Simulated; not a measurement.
# Ni3Se2: structure and electronic properties, part 3 of 3

Aim: for Ni3Se2, relax cell and atoms, see whether it has a gap, which orbitals make up the states near it and how charge is shared and compare with the cell as listed.

DFT PBEsol, scalar-relativistic, plane waves, PAW. Earlier steps stand in the parts before.

### Step 4. Electronic structure at the relaxed geometry

Input file input.yaml:

```yaml
crystal:
  lattice:
    - [2.9681456734, 1.7136597036, 2.3744961412]
    - [-2.9681456734, 1.7136597036, 2.3744961412]
    - [0.0, -3.4273194071, 2.3744961413]
  atoms:
    - { symbol: Ni, position: [0.0, 0.2472634181, 0.7527365819] }
    - { symbol: Ni, position: [0.7527365819, 0.0, 0.2472634181] }
    - { symbol: Ni, position: [0.2472634181, 0.7527365819, 0.0] }
    - { symbol: Se, position: [0.2600779672, 0.2600779672, 0.2600779672] }
    - { symbol: Se, position: [0.7399220328, 0.7399220328, 0.7399220328] }
basis:
  ecutwfc: 420
kpoints:
  mp_grid: { grid: [12, 12, 12] }
  band_path:
    path:
      - [[0.0, 0.0, 0.0], [0.5, 0.0, 0.0], [0.5, -0.5, 0.5], [0.48666117, -0.51333883, 0.48666117]]
      - [[0.48666117, 0.48666117, 0.48666117], [0.0, 0.0, 0.0], [0.5, -0.5, 0.0]]
    npoints: 14
hamiltonian:
  xc: pbesol
scf:
  occupations: { method: gaussian, width: 0.1 }
  n_extra_bands: 12
output:
  forces: true
  stress: true
  eigenvalues: true
  populations: true
  dos: { projected: true, de: 0.02, nscf_kmesh: { grid: [18, 18, 18] } }
  bader: true
  write_density: true
  write_potential: true
  elf: true
  volumetric_format: npy
```

Started as:

```bash
> dft run input.yaml --threads 1 --pin off --max-ram 2560MiB --backend cpu --events-out ev --progress --plain --runs-dir out
```

Log:

```text
Warning: RAYON_NUM_THREADS=1 ignored (pool sized by the plan → 1); use --threads N
scf.n_extra_bands = 12 over 43 filled bands (N_el = 86.0): the run solves 55 bands
Engine: dft, aarch64-unknown-linux-gnu
Pseudopotentials: kind: paw
Pseudopotential: Ni, paw, valence charge 18, recommended cutoff 420 eV (normal), Ni.paw
Pseudopotential: Se, paw, valence charge 16, recommended cutoff 420 eV (normal), Se.paw
Functional definition: PBEsol
  exchange = pbesol_x
  correlation = pbesol_c
Crystal: 5 atoms, lattice volume = 72.466 Å³
Basis set: ecut = 420 eV, 1375 PW (Γ), exchange–correlation on 60×60×60 points (8 copies of the dense FFT grid, shifted against one another)
Bands: 55, of which v1, the nominal top of the filled ones, is band 43 counted from 1 (42 counted from 0)
Symmetry: 6 space group operations
Space group: R32 (ITA 155), of the structure as read, at distance tolerance 4.2e-5 Å
k-points: 189 of 1728 (time reversal used)
Non-local potential: Ni, projectors of the file, l = 0: 3, l = 1: 2, l = 2: 3, l = 3: 1
Non-local potential: Se, projectors of the file, l = 0: 2, l = 1: 2, l = 2: 3, l = 3: 1
PAW form: soft (Blöchl's): semilocal exchange-correlation on the pseudo side does not see the compensation charge
PAW frozen core: Ni, regenerated for the run's functional, and the local potential with it (the file was generated under x = pbe(κ = 0.804, μ = 0.2195149727645171), c = pbe(β = 0.06672455060314922))
PAW frozen core: Se, regenerated for the run's functional, and the local potential with it (the file was generated under x = pbe(κ = 0.804, μ = 0.2195149727645171), c = pbe(β = 0.06672455060314922))
PAW one-centre angular grid: Ni, 590 points (default); XC on 64 Gauss nodes
PAW one-centre angular grid: Se, 590 points (default); XC on 64 Gauss nodes
Initial density: superposition of atomic densities (neutral atoms: chi_scale 0, normalization atom), corrected by the library's trained network
Initial wavefunctions: pseudopotential atomic-orbital guess
Functional: x = pbesol(κ = 0.804, μ = 0.12345679012345678), c = pbesol(β = 0.046)
SCF iter   1: F=—  HF=-28264.889743 eV  |F-HF|=—  |Δ(HF+E_count)|=         —  Δρ=1.85e-2  dr2=1.31e-1  ethr=1.77e-3  ⟨swp⟩=5.2  Hψ=37526  notcnv=0  defer=313
preconditioner: auto → LDOS  [metal: Δε(μ)=0.017 eV  Ē_g=10.352 eV  σ=0.100 eV  W_gap=0.10  n_scr=26 (ndim 8)  ℏωp=28.3 eV  f_vac=0.030  D(μ)=2.06/eV (n_scr^D=18)  β→1.0]
SCF iter   2: F=—  HF=-28264.949152 eV  |F-HF|=—  |Δ(HF+E_count)|=   5.94e-2  Δρ=3.26e-2  dr2=4.17e-1  ethr=1.53e-4  ⟨swp⟩=2.7  Hψ=21671  notcnv=0  defer=1032
SCF iter   3: F=—  HF=-28264.865383 eV  |F-HF|=—  |Δ(HF+E_count)|=   8.38e-2  Δρ=4.19e-3  dr2=7.67e-3  ethr=1.53e-4  ⟨swp⟩=2.1  Hψ=18671  notcnv=0  defer=1032
SCF iter   4: F=—  HF=-28264.864163 eV  |F-HF|=—  |Δ(HF+E_count)|=   1.22e-3  Δρ=9.77e-4  dr2=3.89e-4  ethr=8.91e-6  ⟨swp⟩=1.2  Hψ=12135  notcnv=0  defer=1024
SCF iter   5: F=—  HF=-28264.864073 eV  |F-HF|=—  |Δ(HF+E_count)|=   8.97e-5  Δρ=8.52e-5  dr2=3.60e-6  ethr=4.52e-7  ⟨swp⟩=2.8  Hψ=17723  notcnv=0  defer=1024
SCF iter   6: F=—  HF=-28264.864067 eV  |F-HF|=—  |Δ(HF+E_count)|=   6.22e-6  Δρ=2.74e-5  dr2=3.73e-7  ethr=4.18e-9  ⟨swp⟩=2.0  Hψ=16597  notcnv=0  defer=1024
SCF iter   7: F=-28264.864067 eV  HF=-28264.864067 eV  |F-HF|=5.68e-8  |Δ(HF+E_count)|=   8.41e-9  Δρ=1.19e-5  dr2=6.32e-8  ethr=1.16e-10  ⟨swp⟩=13.5  Hψ=82628  notcnv=0
SCF 1 converged in 7 iterations: F = -28264.864067 eV  dr2 = 6.32e-8
NSCF: frozen V_eff on 72 k-points
NSCF: frozen V_eff on 580 k-points
SCF converged after 7 iterations
Free energy (F): -28264.864067 eV
Harris-Foulkes:  -28264.864067 eV  (|F-HF|=5.68e-8)
Internal energy: -28264.853710 eV  (E = F + TS)
E sigma→0 (E₀):  -28264.858889 eV
Entropy (-TS):   -0.010357 eV (-2.071 meV/atom)
Fermi energy:    14.605337 eV
--- Per-component energies (eV) ---
  E_band       = -1646.003199
  E_kinetic    = 1094.688216
  E_local      = -16548.227795  (includes V_loc(G=0)·N_el)
  E_nonlocal   = 743.414297
  E_hartree    = 7376.843270
  E_xc         = -461.137806
  E_vxc        = -525.806122  (∫ρ·V_xc dr)
  E_paw        = -8536.589902  (= ΣΔE_a)
  E_vpaw       = -1163.729950  (= ΣTr[D̂ρ^β])
  E_aug_tail   = 0.000414  (compensation charges beyond the density's cutoff)
  E_ewald      = -11936.453172
  E_core_change = 2.608767  (= ΣΔE_core)
  E_smearing   = -0.010357  (= −TS)
  E_closure    = -0.000000  (closes the sum)
  Σ components = -28264.864067   (vs F -28264.864067, Δ=0.00e0)
--- Forces (eV/Å), atoms counted from 1 ---
  atom   1  Ni     0.00131946    -0.00228538     0.00000000
  atom   2  Ni     0.00131946     0.00228538    -0.00000000
  atom   3  Ni    -0.00263893     0.00000000     0.00000000
  atom   4  Se     0.00000000    -0.00000000    -0.00166675
  atom   5  Se     0.00000000     0.00000000     0.00166675
  max |Σ_I F_I| component: 2.70e-16 eV/Å
--- Stress (GPa, compression-positive) ---
        0.020857      -0.000000       0.000000
       -0.000000       0.020857      -0.000000
        0.000000      -0.000000       0.004377
  P = ⅓ Tr σ = 0.0154 GPa (0.154 kbar)
--- Band table (eV; the first three rows and the last of 189) ---
  k-point 0: bands = ["-88.2943", "-88.2806", "-88.2806", "-48.9874", "-48.9874", "-48.9670", "-48.9201", "-48.9030", "-48.9030", "-48.6805", "-48.6805", "-48.6584", "-34.1863", "-34.1846", "-34.1817", "-34.1817", "-34.1812", "-34.1812", "-34.1708", "-34.1708", "-34.1701", "-34.1701", "-1.1088", "0.8654", "8.7875", "8.9192", "8.9192", "10.0492", "10.0492", "10.4350", "11.4193", "12.3610", "12.3610", "12.4902", "12.4902", "12.5243", "12.9493", "12.9493", "13.4448", "13.6366", "13.6366", "14.0125", "15.7442", "15.7442", "16.4031", "16.4470", "16.8157", "16.8157", "21.8237", "22.3041", "22.3041", "23.4268", "23.4268", "26.0697", "26.0697"]
  k-point 1: bands = ["-88.2941", "-88.2813", "-88.2799", "-48.9930", "-48.9813", "-48.9669", "-48.9207", "-48.9037", "-48.9026", "-48.6808", "-48.6801", "-48.6585", "-34.1863", "-34.1847", "-34.1817", "-34.1817", "-34.1812", "-34.1812", "-34.1709", "-34.1708", "-34.1701", "-34.1701", "-1.0719", "0.8424", "8.7595", "8.8857", "8.9597", "9.9332", "10.0934", "10.3940", "11.4333", "12.2625", "12.3478", "12.4621", "12.5162", "12.6182", "12.9195", "13.0198", "13.4419", "13.5768", "13.6476", "14.0541", "15.5544", "15.7921", "16.2083", "16.6258", "16.7519", "17.2833", "21.7694", "22.1119", "22.4970", "23.0613", "23.5804", "25.8321", "26.3175"]
  k-point 2: bands = ["-88.2937", "-88.2822", "-88.2795", "-48.9977", "-48.9753", "-48.9662", "-48.9224", "-48.9043", "-48.9024", "-48.6809", "-48.6795", "-48.6587", "-34.1863", "-34.1848", "-34.1817", "-34.1817", "-34.1813", "-34.1812", "-34.1709", "-34.1708", "-34.1702", "-34.1701", "-0.9636", "0.7711", "8.6077", "8.9356", "9.0237", "9.7057", "10.1028", "10.3135", "11.4682", "12.1412", "12.2953", "12.4678", "12.5901", "12.6923", "12.9540", "13.0902", "13.4348", "13.5110", "13.6189", "14.0824", "15.1368", "15.7932", "16.0700", "16.8248", "17.1302", "17.9770", "21.5771", "21.8706", "22.4382", "22.8089", "24.0272", "25.3186", "25.9601"]
  k-point 188: bands = ["-88.2853", "-88.2853", "-88.2850", "-49.0106", "-48.9630", "-48.9402", "-48.9402", "-48.9093", "-48.9093", "-48.6766", "-48.6766", "-48.6627", "-34.1862", "-34.1858", "-34.1814", "-34.1814", "-34.1812", "-34.1812", "-34.1709", "-34.1709", "-34.1706", "-34.1706", "0.4636", "0.4675", "8.2169", "8.4707", "8.4707", "8.9772", "8.9772", "9.2241", "11.7643", "11.7643", "12.0356", "12.5566", "12.5566", "12.6612", "12.8330", "12.8330", "13.2787", "13.2787", "13.4308", "13.8260", "13.8260", "14.0103", "14.1367", "21.8749", "21.8749", "21.8924", "23.0803", "23.0803", "23.2687", "25.7987", "25.8386", "26.9040", "26.9040"]
--- Löwdin populations: 5 sites ---
  site symbol       q [e]
     0     Ni     17.5672
     1     Ni     17.5672
     2     Ni     17.5672
     3     Se     16.2476
     4     Se     16.2476
  spilling = 0.009340 (of n_electrons = 86.000000)
--- Bader charges: 5 sites ---
  site symbol  charge [e]  shift [e]
     0     Ni      0.2023     0.0027
     1     Ni      0.2023     0.0027
     2     Ni      0.2023     0.0027
     3     Se     -0.3034     0.0041
     4     Se     -0.3034     0.0041
  estimated error of the sums over rays = 3.4e-4 e
```

Wall time 7.4 min (1 thread of Arm Neoverse V1, shared host); peak memory 1.4 GiB.

Per atom:

```
atom  Löwdin electrons  Bader charge (e)  Bader volume (Å³)
 Ni1             17.57             +0.20               11.8
 Ni2             17.57             +0.20               11.8
 Ni3             17.57             +0.20               11.8
 Se4             16.25             -0.30               18.5
 Se5             16.25             -0.30               18.5
```

The Löwdin counts miss 0.80 of the 86 electrons, which the atomic orbitals do not span, so they are no charges.

From bands.tsv, the levels nearest the Fermi level at the path's corners, in eV from the Fermi level:

| point | band 40 | band 41 | band 42 | band 43 | band 44 | band 45 | band 46 | band 47 |
| --- | --- | --- | --- | --- | --- | --- | --- | --- |
| Γ | -0.97 | -0.97 | -0.59 | 1.14 | 1.14 | 1.80 | 1.84 | 2.21 |
| L | -1.14 | -0.94 | -0.90 | -0.10 | 0.63 | 0.79 | 3.58 | 3.77 |
| T | -1.33 | -1.18 | -0.78 | -0.78 | -0.59 | -0.47 | 7.27 | 7.27 |
| P0 | -1.32 | -1.17 | -0.82 | -0.73 | -0.59 | -0.47 | 7.24 | 7.24 |
| P2 | -1.32 | -1.17 | -0.82 | -0.73 | -0.59 | -0.47 | 7.24 | 7.24 |
| Γ | -0.97 | -0.97 | -0.59 | 1.14 | 1.14 | 1.80 | 1.84 | 2.21 |
| F | -1.28 | -1.19 | -0.54 | -0.37 | 0.57 | 1.07 | 2.96 | 3.03 |

States per cell in windows of 1 eV, from dos.tsv and pdos.tsv (zero at the Fermi level):

```csv
from,to,total,Ni 4s,Ni 3d,Se 4p
-7,-6,2.71,0.49,0.38,1.72
-6,-5,3.42,0.17,0.96,2.21
-5,-4,4.89,0.09,1.98,2.71
-4,-3,1.04,0.00,0.94,0.06
-3,-2,7.45,0.17,6.79,0.23
-2,-1,13.16,0.17,12.11,0.55
-1,0,4.40,0.07,3.42,0.69
0,1,3.26,0.05,1.90,1.16
1,2,0.76,0.02,0.39,0.32
2,3,0.32,0.13,0.05,0.04
3,4,1.69,0.68,0.16,0.20
4,5,2.07,0.67,0.15,0.27
5,6,2.05,0.56,0.11,0.27
```

Below -7 eV lie 49 or so more states.

Axes a, b and c in the maps are those of this run's conventional cell (a, b, c = 5.936, 5.936, 7.123 Å).

Density in a lattice plane of the grid's cell (edges 5.94 and 7.12 Å, at 0.000 of the third edge), which holds Ni and Se.

Ten even steps from ' ' (0.04 e/Å³) to '@' (54.84 e/Å³):
```
        ::--..                          
                                        
                                        
....                                  ..
##--                                  --
==::          ....                    ::
              ....                      
                                        
                                        
                                        
                                        
                                        
              ....                      
==::          ....                    ::
##--                                  --
....                                  ..
                                        
                                        
        ::--..                          
      ..++@@==                          
```
Columns run along the first of these edges and rows up along the second, over one cell in 20 and 20 even steps from the bottom left corner. Atoms in the plane (fractional): Ni at (0.25, 0.00), Se at (1.00, 0.26), Se at (1.00, 0.74).

ELF in the same plane.

Values, 12 rows by 10 columns:
```
0.46 0.22 0.25 0.25 0.17 0.16 0.05 0.11 0.25 0.37
0.67 0.71 0.35 0.26 0.24 0.17 0.06 0.06 0.36 0.68
0.09 0.69 0.52 0.17 0.24 0.18 0.13 0.08 0.51 0.65
0.65 0.80 0.34 0.29 0.38 0.20 0.17 0.09 0.46 0.78
0.66 0.55 0.22 0.18 0.22 0.17 0.14 0.06 0.15 0.54
0.06 0.07 0.16 0.27 0.25 0.20 0.10 0.04 0.04 0.06
0.66 0.55 0.22 0.18 0.22 0.17 0.14 0.06 0.15 0.54
0.65 0.80 0.34 0.29 0.38 0.20 0.17 0.09 0.46 0.78
0.09 0.69 0.52 0.17 0.24 0.18 0.13 0.08 0.51 0.65
0.67 0.71 0.35 0.26 0.24 0.17 0.06 0.06 0.36 0.68
0.46 0.22 0.25 0.25 0.17 0.16 0.05 0.11 0.25 0.37
0.22 0.18 0.56 0.53 0.20 0.15 0.06 0.15 0.27 0.23
```
Columns run along the first of these edges and rows up along the second, over one cell in 10 and 12 even steps from the bottom left corner. Atoms in the plane (fractional): Ni at (0.25, 0.00), Se at (1.00, 0.26), Se at (1.00, 0.74).

Both are smooth fields of the valence electrons: close to the nuclei they are not physical.

Outside the cores ELF peaks at 0.80 beside Se, off the lines to its neighbours, 0.8 Å from Se; 0.80 on the Se–Ni line, 0.8 Å from Se.

### Step 5. Back to the database's cell

Input file input.yaml:

```yaml
crystal:
  lattice:
    - [3.0073278106, 1.736281521, 2.4285233833]
    - [-3.0073278106, 1.736281521, 2.4285233833]
    - [0.0, -3.4725630419, 2.4285233833]
  atoms:
    - { symbol: Ni, position: [0.0, 0.25, 0.75] }
    - { symbol: Ni, position: [0.75, 0.0, 0.25] }
    - { symbol: Ni, position: [0.25, 0.75, 0.0] }
    - { symbol: Se, position: [0.26, 0.26, 0.26] }
    - { symbol: Se, position: [0.74, 0.74, 0.74] }
basis:
  ecutwfc: 420
kpoints:
  mp_grid: { grid: [12, 12, 12] }
hamiltonian:
  xc: pbesol
scf:
  occupations: { method: gaussian, width: 0.1 }
output:
  forces: true
  stress: true
  eigenvalues: true
  populations: true
```

Started as:

```bash
> dft run input.yaml --threads 1 --pin off --max-ram 2560MiB --backend cpu --events-out ev --progress --plain --runs-dir out
```

Log, cut to the lines that bear on the results:

```text
[...]
SCF converged after 7 iterations
Free energy (F): -28264.778892 eV
[...]
E sigma→0 (E₀):  -28264.773332 eV
Entropy (-TS):   -0.011119 eV (-2.224 meV/atom)
Fermi energy:    13.655206 eV
[...]
--- Forces (eV/Å), atoms counted from 1 ---
  atom   1  Ni     0.13597942    -0.23552326     0.00000000
  atom   2  Ni     0.13597942     0.23552326    -0.00000000
  atom   3  Ni    -0.27195883    -0.00000000    -0.00000000
[...]
--- Stress (GPa, compression-positive) ---
       -5.664129       0.000000      -0.000000
        0.000000      -5.664129      -0.000000
       -0.000000      -0.000000      -7.638276
  P = ⅓ Tr σ = -6.3222 GPa (-63.222 kbar)
--- Band table (eV; the first three rows and the last of 189) ---
[...]
--- Löwdin populations: 5 sites ---
  site symbol       q [e]
     0     Ni     17.5594
     1     Ni     17.5594
     2     Ni     17.5594
     3     Se     16.2712
     4     Se     16.2712
  spilling = 0.009063 (of n_electrons = 86.000000)
```

It took 1.8 min on 1 thread of Arm Neoverse V1, shared host; peak memory 0.7 GiB.

Site by site:

```
atom  Löwdin electrons
 Ni1             17.56
 Ni2             17.56
 Ni3             17.56
 Se4             16.27
 Se5             16.27
```

The Löwdin counts miss 0.78 of the 86 electrons, which the atomic orbitals do not span, so they are no charges.

### Step 6. The listed cell with its atoms relaxed

Edit input.yaml of step 5 so:

```diff
@@ -23,2 +23,5 @@
   eigenvalues: true
-  populations: true
+relax:
+  adjacent_minimum: "off"
+  f_tol: 0.01
+  max_steps: 40
```

Started as:

```bash
> dft run input.yaml --threads 1 --pin off --max-ram 2560MiB --backend cpu --events-out ev --progress --plain --runs-dir out
```

Log, cut to the lines that bear on the results:

```text
Warning: output.stress: scf.convergence.dr2_threshold = 1e-7 eV (the SCF's general default) is looser than the 5e-10 eV advised for a printed stress (1e-10 eV for each atom of the cell: 5). What an SCF threshold leaves in a stress goes as its square root, and in the free energy as the [...]
Warning: RAYON_NUM_THREADS=1 ignored (pool sized by the plan → 1); use --threads N
[...]
[... 3 set-up lines as earlier in the session ...]
[...]
  P = ⅓ Tr σ = -5.2936 GPa (-52.936 kbar)
--- Band table (eV; the first three rows and the last of 189) ---
[...]
--- Relaxed structure (4 steps of the walk, 4 accepted, 0 SCFs on fresh bases) ---
  F+E_penalty+E_count = -28264.80042770 eV   max|allowed force component| = 8.293e-3 eV/Å
  atoms:
    - { symbol: Ni, position: [1.1102230246251565e-16, 0.24838113214045285, 0.7516188678595472] }
    - { symbol: Ni, position: [0.7516188678595471, 0.0, 0.2483811321404527] }
    - { symbol: Ni, position: [0.24838113214045277, 0.7516188678595472, -5.551115123125783e-17] }
    - { symbol: Se, position: [0.2544800716464681, 0.2544800716464681, 0.254480071646468] }
    - { symbol: Se, position: [0.7455199283535319, 0.7455199283535319, 0.7455199283535318] }
```

Run time: 5.9 min. Hardware: 1 thread of Arm Neoverse V1, shared host; peak memory 0.74 GiB.

The steps of the relaxation:

```
step  E - E(step 1) (eV/cell)  largest force component (eV/Å)
   1                   0.0000                          0.4241
   2                  -0.0141                          0.2477
   3                  -0.0215                          0.0166
   4                  -0.0215                          0.0083
```

Step 1 is the start.

### Step 7. Results

The summary covers parts 1 to 3. Changes of volume or cell count from the first structure of part 1.

| quantity | value |
| --- | --- |
| relaxed cell (conventional) | a = 5.936 Å, b = 5.936 Å, c = 7.123 Å, α = 90.00°, β = 90.00°, γ = 120.00° |
| space group (0.01 Å) | R32 (No. 155) |
| volume | 14.49 Å³/atom |
| formation energy (elements from runs with the same settings, not shown) | -0.31 eV/atom |
| gap | none (metal) |
| states at the Fermi level | 1.98 per eV per cell |
| Bader charges | Ni +0.20, Se -0.30 e |
| listed cell | 17.1 meV/atom above the relaxed cell, -6.3 GPa, gap none (metal) |
| listed cell, atoms relaxed | 12.8 meV/atom above the relaxed cell, -5.3 GPa, gap none (metal) |

**Reading.** Relaxation lowered the volume by 4.8 %. That is more than thermal expansion of the reported cell explains. There is no gap at this level. Of the projected weight within 0.25 eV of the Fermi level, the largest part is Ni 3d (71 %). Bader charges go up to 0.3 e. A spin-polarised run here lost its starting moments, which speaks against magnetism, though one start doesn't rule it out.
